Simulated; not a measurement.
**C₇H₁₄O₃SiZr: a spread of methods and bases**

Aim: run C₇H₁₄O₃SiZr under a spread of inputs, and see what each costs and gives.

Computed with an electronic-structure code, Gaussian basis. Level: the settings change from run to run.

## Step 1: The relaxed structure

An earlier PBE0-D4 in a triple-zeta def2 set relaxation fixed the geometry. Zr takes a core potential in def2 sets; no spin-orbit term is included.

SMILES `C[O][Zr]1234([OH])([O]C)[C@@H]5[C@H]1[C@H]2[C@@]3([SiH3])[C@@H]54`, 26 atoms, charge 0, spin multiplicity 1.

Atoms are counted from 1 here; the program's logs count them from 0.

Bond lengths: C1–O2 1.383 Å, C1–H13 1.099 Å, C1–H14 1.096 Å, C1–H15 1.096 Å, O2–Zr3 1.931 Å, Zr3–O4 1.949 Å, Zr3–O5 1.933 Å, Zr3–C7 2.552 Å, Zr3–C8 2.560 Å, Zr3–C9 2.540 Å, Zr3–C10 2.523 Å, Zr3–C12 2.531 Å, O4–H16 0.953 Å, O5–C6 1.383 Å, C6–H17 1.096 Å, C6–H18 1.096 Å, C6–H19 1.099 Å, C7–C8 1.415 Å and more. Angles: O2–C1–H13 111.4°, O2–C1–H14 110.7°, O2–C1–H15 110.7°, H13–C1–H14 107.8°, H13–C1–H15 107.9°, H14–C1–H15 108.1°, C1–O2–Zr3 162.1°, O2–Zr3–O4 105.8°, O2–Zr3–O5 106.4°, O2–Zr3–C7 104.7°, O2–Zr3–C8 135.9°, O2–Zr3–C9 131.5°, O2–Zr3–C10 98.9°, O2–Zr3–C12 84.7°, O4–Zr3–O5 106.4°, O4–Zr3–C7 139.4°, O4–Zr3–C8 110.1°, O4–Zr3–C9 86.4° and more.

## Step 2: BHLYP/ANO-RCC-VTZP

This run has atoms shaken by 0.03 Å, a grid of angular degree 11.

The input, in.yaml:

```yaml
crystal:
  periodic: [false, false, false]
  atoms:
    - {symbol: C, position_ang: [-1.936919, 0.129123, -2.559246]}
    - {symbol: O, position_ang: [-1.649311, 0.076305, -1.216186]}
    - {symbol: Zr, position_ang: [-0.735710, -0.045352, 0.497763]}
    - {symbol: O, position_ang: [-1.239914, -1.713625, 1.218369]}
    - {symbol: O, position_ang: [-1.390621, 1.387985, 1.600737]}
    - {symbol: C, position_ang: [-1.487541, 2.477419, 2.393718]}
    - {symbol: C, position_ang: [1.445800, 1.343711, 0.098230]}
    - {symbol: C, position_ang: [1.566426, 0.592560, 1.286708]}
    - {symbol: C, position_ang: [1.653099, -0.791744, 1.017873]}
    - {symbol: C, position_ang: [1.549845, -0.918873, -0.393948]}
    - {symbol: Si, position_ang: [1.528350, -2.536783, -1.376986]}
    - {symbol: C, position_ang: [1.367034, 0.377588, -0.919080]}
    - {symbol: H, position_ang: [-0.974854, 0.221745, -3.148759]}
    - {symbol: H, position_ang: [-2.363736, -0.777335, -2.908772]}
    - {symbol: H, position_ang: [-2.527481, 0.994024, -2.820176]}
    - {symbol: H, position_ang: [-1.083792, -2.661714, 1.426442]}
    - {symbol: H, position_ang: [-1.924047, 2.220112, 3.360853]}
    - {symbol: H, position_ang: [-2.100073, 3.222172, 2.034638]}
    - {symbol: H, position_ang: [-0.483482, 2.938614, 2.552140]}
    - {symbol: H, position_ang: [1.353701, 2.373702, 0.049184]}
    - {symbol: H, position_ang: [1.662674, 1.015812, 2.371400]}
    - {symbol: H, position_ang: [1.763369, -1.534088, 1.718200]}
    - {symbol: H, position_ang: [1.112432, -3.614187, -0.433677]}
    - {symbol: H, position_ang: [2.881617, -2.792723, -1.850068]}
    - {symbol: H, position_ang: [0.576640, -2.444306, -2.449441]}
    - {symbol: H, position_ang: [1.243760, 0.583739, -1.967644]}
basis:
  gaussian: {orbitals: ANO-RCC-VTZP, final_grid: {core_spheres: 5, valence_spheres: 4, degree: 11}}
hamiltonian: {xc: {name: BHLYP}}
output: {forces: true}
```

The run is started by

```sh
dft run in.yaml --threads 11 --pin off --events-out ev --progress --plain --max-ram 110592MiB --backend cuda --devices 0, --max-vram 75GiB
```

Output, shortened:

```text
Functional definition: BHLYP
  name "BHLYP"
  cite "Becke, J. Chem. Phys. 98, 1372 (1993) doi:10.1063/1.464304"
  cite "Becke, Phys. Rev. A 38, 3098 (1988) doi:10.1103/PhysRevA.38.3098"
  cite "Lee, Yang & Parr, Phys. Rev. B 37, 785 (1988) doi:10.1103/PhysRevB.37.785"
[...]
4533 factors; their error is unknown
[...]
mean field -119448.65074088 eV, -4389.6569495240 hartree, gradient 5.1e-5 eV, S^2 0.000000; 0 other end points of the search recorded, 0 dependent functions left out
[...]
reference -119448.65114730 eV, -4389.6569644595 hartree; 67, 67 occupied and 531, 531 virtual orbitals, 4533 factors
Total energy: -119448.65114730 eV, -4389.6569644595 hartree
Relativity: scalar
[...]
Atom 19 at     1.353701     2.373702     0.049184 Å, force    -0.175957     1.332609    -0.279784 eV/Å
Atom 20 at     1.662674     1.015812     2.371400 Å, force    -0.288416    -0.801893    -2.588389 eV/Å
Atom 21 at     1.763369    -1.534088     1.718200 Å, force     0.186947    -1.348836     1.241984 eV/Å
Atom 22 at     1.112432    -3.614187    -0.433677 Å, force     0.129264     0.134968    -0.272785 eV/Å
Atom 23 at     2.881617    -2.792723    -1.850068 Å, force     0.198682    -0.210859    -0.266034 eV/Å
Atom 24 at     0.576640    -2.444306    -2.449441 Å, force    -0.340544    -0.006478    -0.608473 eV/Å
Atom 25 at     1.243760     0.583739    -1.967644 Å, force    -0.008978     0.053044     0.111214 eV/Å
Dipole moment:     0.217873    -0.004882     0.016167 e Å
```

Wall time 13 s (1 × H100 with 11 threads, shared host); peak host memory 2.8 GiB.

Largest force 3.535 eV/Å, dipole 1.05 D.

## Step 3: LC-wPBE/def2-SVPD

Options: multiplicity 3.

The input, in.yaml:

```yaml
crystal:
  periodic: [false, false, false]
  atoms:
    - {symbol: C, position_ang: [-1.886591, 0.139262, -2.573488]}
    - {symbol: O, position_ang: [-1.622445, 0.098177, -1.216964]}
    - {symbol: Zr, position_ang: [-0.697863, -0.047814, 0.471617]}
    - {symbol: O, position_ang: [-1.272525, -1.741176, 1.246754]}
    - {symbol: O, position_ang: [-1.412809, 1.343962, 1.606578]}
    - {symbol: C, position_ang: [-1.462932, 2.457632, 2.424823]}
    - {symbol: C, position_ang: [1.438552, 1.312249, 0.157999]}
    - {symbol: C, position_ang: [1.617727, 0.587451, 1.360089]}
    - {symbol: C, position_ang: [1.668780, -0.776919, 1.036850]}
    - {symbol: C, position_ang: [1.512785, -0.925015, -0.370231]}
    - {symbol: Si, position_ang: [1.524065, -2.518013, -1.318788]}
    - {symbol: C, position_ang: [1.385394, 0.388756, -0.898731]}
    - {symbol: H, position_ang: [-0.962681, 0.240106, -3.159224]}
    - {symbol: H, position_ang: [-2.391259, -0.778088, -2.898799]}
    - {symbol: H, position_ang: [-2.535183, 0.989139, -2.816572]}
    - {symbol: H, position_ang: [-1.073015, -2.642678, 1.481358]}
    - {symbol: H, position_ang: [-1.870209, 2.197515, 3.409031]}
    - {symbol: H, position_ang: [-2.103648, 3.232618, 1.987589]}
    - {symbol: H, position_ang: [-0.464392, 2.890748, 2.575804]}
    - {symbol: H, position_ang: [1.340411, 2.385189, 0.072640]}
    - {symbol: H, position_ang: [1.678260, 1.010269, 2.352717]}
    - {symbol: H, position_ang: [1.773598, -1.587546, 1.743763]}
    - {symbol: H, position_ang: [1.133910, -3.631053, -0.413352]}
    - {symbol: H, position_ang: [2.876988, -2.812106, -1.863834]}
    - {symbol: H, position_ang: [0.570671, -2.446913, -2.457086]}
    - {symbol: H, position_ang: [1.234411, 0.634230, -1.940545]}
basis:
  gaussian: {orbitals: def2-SVPD}
magnetization: {spin_polarized: true, initial_magnetization: 2}
hamiltonian: {xc: {name: LC-wPBE}}
output: {forces: true}
```

Same command.

Output:

```text
Functional definition: LC-wPBE
  name "LC-wPBE"
  cite "Vydrov & Scuseria, J. Chem. Phys. 125, 234109 (2006) doi:10.1063/1.2409292"
  cite "Heyd & Scuseria, J. Chem. Phys. 120, 7274 (2004) doi:10.1063/1.1668634"
  cite "Ernzerhof & Perdew, J. Chem. Phys. 109, 3313 (1998) doi:10.1063/1.476928"
  cite "Perdew, Burke & Ernzerhof, Phys. Rev. Lett. 77, 3865 (1996) doi:10.1103/PhysRevLett.77.3865"
  parent pbe
  parameter omega = 0.4/bohr
  exchange = pbe_x_sr(omega) + exact_x_lr(omega)
  correlation = pbe_c
3140 factors; their error is unknown
1518 factors; integrals over basis functions are off by at most 1.0e-5 eV
mean field evaluation 1: about -22748.6539 eV, gradient 6.3e1 eV
mean field evaluation 2: about -22743.4780 eV, gradient 7.8e1 eV
mean field evaluation 4: about -22764.7005 eV, gradient 3.5e0 eV
mean field evaluation 8: about -22764.7981 eV, gradient 3.0e-1 eV
mean field evaluation 16: about -22764.6531 eV, gradient 3.8e-2 eV
mean field evaluation 32: about -22764.6791 eV, gradient 8.4e-6 eV
mean field -22764.67909255 eV, -836.5865261976 hartree, gradient 8.4e-6 eV, S^2 2.037453; 4 other end points of the search recorded, 0 dependent functions left out
the calculation of the forces begins
reference -22764.67909257 eV, -836.5865261981 hartree; 54, 52 occupied and 325, 327 virtual orbitals, 3140 factors
Total energy: -22764.67909257 eV, -836.5865261981 hartree
Atom 0 at    -1.886591     0.139262    -2.573488 Å, force    -0.145644    -0.069562     0.019487 eV/Å
Atom 1 at    -1.622445     0.098177    -1.216964 Å, force     0.252297     0.102581    -0.160499 eV/Å
Atom 2 at    -0.697863    -0.047814     0.471617 Å, force     0.689092    -0.645070    -0.127972 eV/Å
Atom 3 at    -1.272525    -1.741176     1.246754 Å, force    -0.246495    -0.032666     0.147350 eV/Å
Atom 4 at    -1.412809     1.343962     1.606578 Å, force     0.014732     0.141849     0.262885 eV/Å
Atom 5 at    -1.462932     2.457632     2.424823 Å, force    -0.181787    -0.064336    -0.007103 eV/Å
Atom 6 at     1.438552     1.312249     0.157999 Å, force    -0.378936     0.638920     0.508932 eV/Å
Atom 7 at     1.617727     0.587451     1.360089 Å, force     0.607983     1.978001    -0.597769 eV/Å
Atom 8 at     1.668780    -0.776919     1.036850 Å, force    -0.855029    -1.891344     0.877046 eV/Å
Atom 9 at     1.512785    -0.925015    -0.370231 Å, force     0.035300    -4.911711     0.150742 eV/Å
Atom 10 at     1.524065    -2.518013    -1.318788 Å, force    -0.044203     0.412061     0.368058 eV/Å
Atom 11 at     1.385394     0.388756    -0.898731 Å, force    -0.315272     3.973869    -1.350100 eV/Å
Atom 12 at    -0.962681     0.240106    -3.159224 Å, force     0.118843     0.009922    -0.046759 eV/Å
Atom 13 at    -2.391259    -0.778088    -2.898799 Å, force    -0.063678    -0.134766    -0.059396 eV/Å
Atom 14 at    -2.535183     0.989139    -2.816572 Å, force    -0.101350     0.134324    -0.029132 eV/Å
Atom 15 at    -1.073015    -2.642678     1.481358 Å, force    -0.025521    -0.083094     0.020015 eV/Å
Atom 16 at    -1.870209     2.197515     3.409031 Å, force    -0.060040    -0.028304     0.155545 eV/Å
Atom 17 at    -2.103648     3.232618     1.987589 Å, force    -0.090331     0.122124    -0.061158 eV/Å
Atom 18 at    -0.464392     2.890748     2.575804 Å, force     0.156198     0.049709    -0.004533 eV/Å
Atom 19 at     1.340411     2.385189     0.072640 Å, force     0.031979     0.267035     0.012639 eV/Å
Atom 20 at     1.678260     1.010269     2.352717 Å, force     0.111482     0.199392     0.268063 eV/Å
Atom 21 at     1.773598    -1.587546     1.743763 Å, force     0.159055    -0.112303     0.163360 eV/Å
Atom 22 at     1.133910    -3.631053    -0.413352 Å, force     0.024603    -0.061974     0.057160 eV/Å
Atom 23 at     2.876988    -2.812106    -1.863834 Å, force     0.186172    -0.170808    -0.179038 eV/Å
Atom 24 at     0.570671    -2.446913    -2.457086 Å, force    -0.016919     0.030770    -0.140710 eV/Å
Atom 25 at     1.234411     0.634230    -1.940545 Å, force     0.137468     0.145381    -0.247112 eV/Å
Dipole moment:     0.323870     0.437739     0.097464 e Å
```

Wall time 8.5 s (1 × H100 with 11 threads, shared host).

Largest force 4.914 eV/Å, dipole 2.66 D, ⟨S²⟩ 2.037.

## Step 4: rPW86-PBE/STO-3G

This run has D3(BJ) dispersion.

Edit in.yaml of step 3 so:

```diff
@@ -30,5 +30,4 @@
 basis:
-  gaussian: {orbitals: def2-SVPD}
-magnetization: {spin_polarized: true, initial_magnetization: 2}
-hamiltonian: {xc: {name: LC-wPBE}}
+  gaussian: {orbitals: STO-3G}
+hamiltonian: {xc: {name: rPW86-PBE}, dispersion: d3bj}
 output: {forces: true}
```

The run is started by

```sh
dft run in.yaml --threads 11 --pin off --events-out ev --progress --plain --max-ram 110592MiB --backend cpu
```

Output, shortened:

```text
Functional definition: rPW86-PBE
  name "rPW86-PBE"
  cite "Murray, Lee & Langreth, J. Chem. Theory Comput. 5, 2754 (2009) doi:10.1021/ct900365q"
  cite "Perdew, Burke & Ernzerhof, Phys. Rev. Lett. 77, 3865 (1996) doi:10.1103/PhysRevLett.77.3865"
  parent pbe
[...]
1346 factors; integrals over basis functions are off by at most 6.1e-5 eV
[...]
Atom 22 at     1.133910    -3.631053    -0.413352 Å, force     0.173006     0.528931    -0.445537 eV/Å
Atom 23 at     2.876988    -2.812106    -1.863834 Å, force    -0.614317     0.151685     0.260383 eV/Å
Atom 24 at     0.570671    -2.446913    -2.457086 Å, force     0.449699    -0.042483     0.537182 eV/Å
Atom 25 at     1.234411     0.634230    -1.940545 Å, force    -0.026521     0.209664    -0.813144 eV/Å
Dipole moment:    -0.025562    -0.072028    -0.000496 e Å
```

It took 3.1 s on 11 threads, shared host.

Largest force 5.064 eV/Å, dipole 0.37 D.

## Step 5: r2SCAN0/def2-TZVPD

Set apart from the defaults: atoms shaken by 0.15 Å, a grid of angular degree 47, high accuracy.

The input, in.yaml:

```yaml
crystal:
  periodic: [false, false, false]
  atoms:
    - {symbol: C, position_ang: [-2.045885, 0.396320, -2.434267]}
    - {symbol: O, position_ang: [-1.591727, -0.121603, -1.247945]}
    - {symbol: Zr, position_ang: [-0.563070, -0.159379, 0.247222]}
    - {symbol: O, position_ang: [-1.154345, -1.548743, 1.147657]}
    - {symbol: O, position_ang: [-1.444143, 1.434441, 1.427540]}
    - {symbol: C, position_ang: [-1.357215, 2.365744, 2.657018]}
    - {symbol: C, position_ang: [1.427643, 1.507981, 0.150262]}
    - {symbol: C, position_ang: [1.592775, 0.443572, 1.365939]}
    - {symbol: C, position_ang: [1.825007, -0.729137, 0.946085]}
    - {symbol: C, position_ang: [1.600212, -1.001211, -0.134073]}
    - {symbol: Si, position_ang: [1.459235, -2.740956, -1.356821]}
    - {symbol: C, position_ang: [1.254194, 0.389776, -1.065829]}
    - {symbol: H, position_ang: [-1.376375, 0.316419, -3.298651]}
    - {symbol: H, position_ang: [-2.358888, -0.641047, -2.972372]}
    - {symbol: H, position_ang: [-2.337200, 1.073643, -2.444061]}
    - {symbol: H, position_ang: [-0.888977, -2.507448, 1.549914]}
    - {symbol: H, position_ang: [-1.727372, 2.361286, 3.387587]}
    - {symbol: H, position_ang: [-2.247365, 3.314390, 1.929148]}
    - {symbol: H, position_ang: [-0.517906, 3.149995, 2.370010]}
    - {symbol: H, position_ang: [1.257262, 2.549476, 0.033537]}
    - {symbol: H, position_ang: [1.819817, 0.789889, 2.472403]}
    - {symbol: H, position_ang: [1.885840, -1.585494, 1.768792]}
    - {symbol: H, position_ang: [1.153660, -3.562750, -0.315148]}
    - {symbol: H, position_ang: [2.858315, -2.877402, -1.771216]}
    - {symbol: H, position_ang: [0.783481, -2.533038, -2.255216]}
    - {symbol: H, position_ang: [1.350968, 0.338231, -2.021791]}
basis:
  gaussian: {orbitals: def2-TZVPD, final_grid: {core_spheres: 20, valence_spheres: 16, degree: 47}}
hamiltonian: {xc: {name: r2SCAN0}}
accuracy: high
output: {forces: true}
```

The run is started by

```sh
dft run in.yaml --threads 11 --pin off --events-out ev --progress --plain --max-ram 110592MiB --backend cuda --devices 0, --max-vram 75GiB
```

Output, shortened:

```text
Functional definition: r2SCAN0
  name "r2SCAN0"
  cite "Bursch, Neugebauer, Ehlert & Grimme, J. Chem. Phys. 156, 134105 (2022) doi:10.1063/5.0086040"
  cite "Furness, Kaplan, Ning, Perdew & Sun, J. Phys. Chem. Lett. 11, 8208 (2020) doi:10.1021/acs.jpclett.0c02405"
  cite "Furness, Kaplan, Ning, Perdew & Sun, J. Phys. Chem. Lett. 11, 9248 (2020) doi:10.1021/acs.jpclett.0c03077"
  parent r2scan
[...]
Atom 22 at     1.153660    -3.562750    -0.315148 Å, force    -0.945927    -2.348985     1.547831 eV/Å
Atom 23 at     2.858315    -2.877402    -1.771216 Å, force     0.171293    -0.403432    -0.232018 eV/Å
Atom 24 at     0.783481    -2.533038    -2.255216 Å, force    -8.424124     2.228025   -10.492173 eV/Å
Atom 25 at     1.350968     0.338231    -2.021791 Å, force     0.351068     0.334444    -5.896567 eV/Å
Dipole moment:     0.550738    -0.747946    -0.385002 e Å
```

Wall time 12 s (1 × H100 with 11 threads, shared host); peak host memory 2.6 GiB.

Largest force 41.389 eV/Å, dipole 4.83 D.

## Step 6: RPBE/def2-SVP

This run has high accuracy.

The input, in.yaml:

```yaml
crystal:
  periodic: [false, false, false]
  atoms:
    - {symbol: C, position_ang: [-1.886591, 0.139262, -2.573488]}
    - {symbol: O, position_ang: [-1.622445, 0.098177, -1.216964]}
    - {symbol: Zr, position_ang: [-0.697863, -0.047814, 0.471617]}
    - {symbol: O, position_ang: [-1.272525, -1.741176, 1.246754]}
    - {symbol: O, position_ang: [-1.412809, 1.343962, 1.606578]}
    - {symbol: C, position_ang: [-1.462932, 2.457632, 2.424823]}
    - {symbol: C, position_ang: [1.438552, 1.312249, 0.157999]}
    - {symbol: C, position_ang: [1.617727, 0.587451, 1.360089]}
    - {symbol: C, position_ang: [1.668780, -0.776919, 1.036850]}
    - {symbol: C, position_ang: [1.512785, -0.925015, -0.370231]}
    - {symbol: Si, position_ang: [1.524065, -2.518013, -1.318788]}
    - {symbol: C, position_ang: [1.385394, 0.388756, -0.898731]}
    - {symbol: H, position_ang: [-0.962681, 0.240106, -3.159224]}
    - {symbol: H, position_ang: [-2.391259, -0.778088, -2.898799]}
    - {symbol: H, position_ang: [-2.535183, 0.989139, -2.816572]}
    - {symbol: H, position_ang: [-1.073015, -2.642678, 1.481358]}
    - {symbol: H, position_ang: [-1.870209, 2.197515, 3.409031]}
    - {symbol: H, position_ang: [-2.103648, 3.232618, 1.987589]}
    - {symbol: H, position_ang: [-0.464392, 2.890748, 2.575804]}
    - {symbol: H, position_ang: [1.340411, 2.385189, 0.072640]}
    - {symbol: H, position_ang: [1.678260, 1.010269, 2.352717]}
    - {symbol: H, position_ang: [1.773598, -1.587546, 1.743763]}
    - {symbol: H, position_ang: [1.133910, -3.631053, -0.413352]}
    - {symbol: H, position_ang: [2.876988, -2.812106, -1.863834]}
    - {symbol: H, position_ang: [0.570671, -2.446913, -2.457086]}
    - {symbol: H, position_ang: [1.234411, 0.634230, -1.940545]}
basis:
  gaussian: {orbitals: def2-SVP}
hamiltonian: {xc: {name: RPBE}}
accuracy: high
output: {forces: true}
```

The run is started by

```sh
dft run in.yaml --threads 11 --pin off --events-out ev --progress --plain --max-ram 110592MiB --backend cpu
```

Output:

```text
Functional definition: RPBE
  name "RPBE"
  cite "Hammer, Hansen & Nørskov, Phys. Rev. B 59, 7413 (1999) doi:10.1103/PhysRevB.59.7413"
  cite "Perdew, Burke & Ernzerhof, Phys. Rev. Lett. 77, 3865 (1996) doi:10.1103/PhysRevLett.77.3865"
  parameter kappa = 0.804
  parameter beta = 0.06672455060314922
  exchange = rpbe_x(kappa = kappa, mu = beta*pi^2/3)
  correlation = pbe_c(beta = beta)
6375 factors; integrals over basis functions are off by at most 9.5e-8 eV
mean field evaluation 1: about -22751.3910 eV, gradient 1.1e2 eV
mean field evaluation 2: about -22586.5721 eV, gradient 2.9e2 eV
mean field evaluation 4: about -22777.7151 eV, gradient 3.0e1 eV
mean field evaluation 8: about -22779.6609 eV, gradient 5.6e-1 eV
mean field evaluation 16: about -22779.6395 eV, gradient 5.6e-3 eV
mean field -22779.63948182 eV, -837.1363103626 hartree, gradient 6.5e-8 eV, S^2 0.000000; 0 other end points of the search recorded, 0 dependent functions left out
the calculation of the forces begins
reference -22779.63949110 eV, -837.1363107037 hartree; 53, 53 occupied and 206, 206 virtual orbitals, 6375 factors
Total energy: -22779.63949110 eV, -837.1363107037 hartree
Atom 0 at    -1.886591     0.139262    -2.573488 Å, force     0.003668     0.008223     0.165092 eV/Å
Atom 1 at    -1.622445     0.098177    -1.216964 Å, force    -0.197671     0.046775     0.039418 eV/Å
Atom 2 at    -0.697863    -0.047814     0.471617 Å, force     0.220447    -0.120718     0.057298 eV/Å
Atom 3 at    -1.272525    -1.741176     1.246754 Å, force    -0.319332     0.287291     0.021697 eV/Å
Atom 4 at    -1.412809     1.343962     1.606578 Å, force    -0.212621    -0.035475     0.008444 eV/Å
Atom 5 at    -1.462932     2.457632     2.424823 Å, force    -0.008521    -0.146310    -0.106929 eV/Å
Atom 6 at     1.438552     1.312249     0.157999 Å, force     0.070406     0.506977     0.008176 eV/Å
Atom 7 at     1.617727     0.587451     1.360089 Å, force     0.131398     0.256480     0.435669 eV/Å
Atom 8 at     1.668780    -0.776919     1.036850 Å, force     0.158467    -0.406132     0.300100 eV/Å
Atom 9 at     1.512785    -0.925015    -0.370231 Å, force     0.087147    -0.445781    -0.276228 eV/Å
Atom 10 at     1.524065    -2.518013    -1.318788 Å, force     0.051236    -0.203371    -0.123937 eV/Å
Atom 11 at     1.385394     0.388756    -0.898731 Å, force     0.035021     0.096000    -0.519717 eV/Å
Atom 12 at    -0.962681     0.240106    -3.159224 Å, force     0.463424     0.059090    -0.400361 eV/Å
Atom 13 at    -2.391259    -0.778088    -2.898799 Å, force    -0.300856    -0.508286    -0.259452 eV/Å
Atom 14 at    -2.535183     0.989139    -2.816572 Å, force    -0.379915     0.473388    -0.215698 eV/Å
Atom 15 at    -1.073015    -2.642678     1.481358 Å, force     0.139622    -0.760248     0.212020 eV/Å
Atom 16 at    -1.870209     2.197515     3.409031 Å, force    -0.234157    -0.079888     0.598775 eV/Å
Atom 17 at    -2.103648     3.232618     1.987589 Å, force    -0.364070     0.498517    -0.192690 eV/Å
Atom 18 at    -0.464392     2.890748     2.575804 Å, force     0.523579     0.304553     0.136298 eV/Å
Atom 19 at     1.340411     2.385189     0.072640 Å, force    -0.026576     0.643143    -0.055223 eV/Å
Atom 20 at     1.678260     1.010269     2.352717 Å, force     0.070905     0.249294     0.587319 eV/Å
Atom 21 at     1.773598    -1.587546     1.743763 Å, force     0.102717    -0.468229     0.424492 eV/Å
Atom 22 at     1.133910    -3.631053    -0.413352 Å, force    -0.089921    -0.294826     0.192374 eV/Å
Atom 23 at     2.876988    -2.812106    -1.863834 Å, force     0.329850    -0.100965    -0.149372 eV/Å
Atom 24 at     0.570671    -2.446913    -2.457086 Å, force    -0.218932    -0.017667    -0.279230 eV/Å
Atom 25 at     1.234411     0.634230    -1.940545 Å, force    -0.035316     0.158167    -0.608337 eV/Å
Dipole moment:     0.231075     0.141770     0.028966 e Å
```

Run time: 15 s. Hardware: 11 threads, shared host; peak memory 2.5 GiB.

Largest force 0.802 eV/Å, dipole 1.31 D.

(Part 1 of 2 ends here.)

Hardware for the timed runs behind this: 11 threads (processor not recorded), plus one NVIDIA H100 GPU for 3 of the runs. The program was a development build.
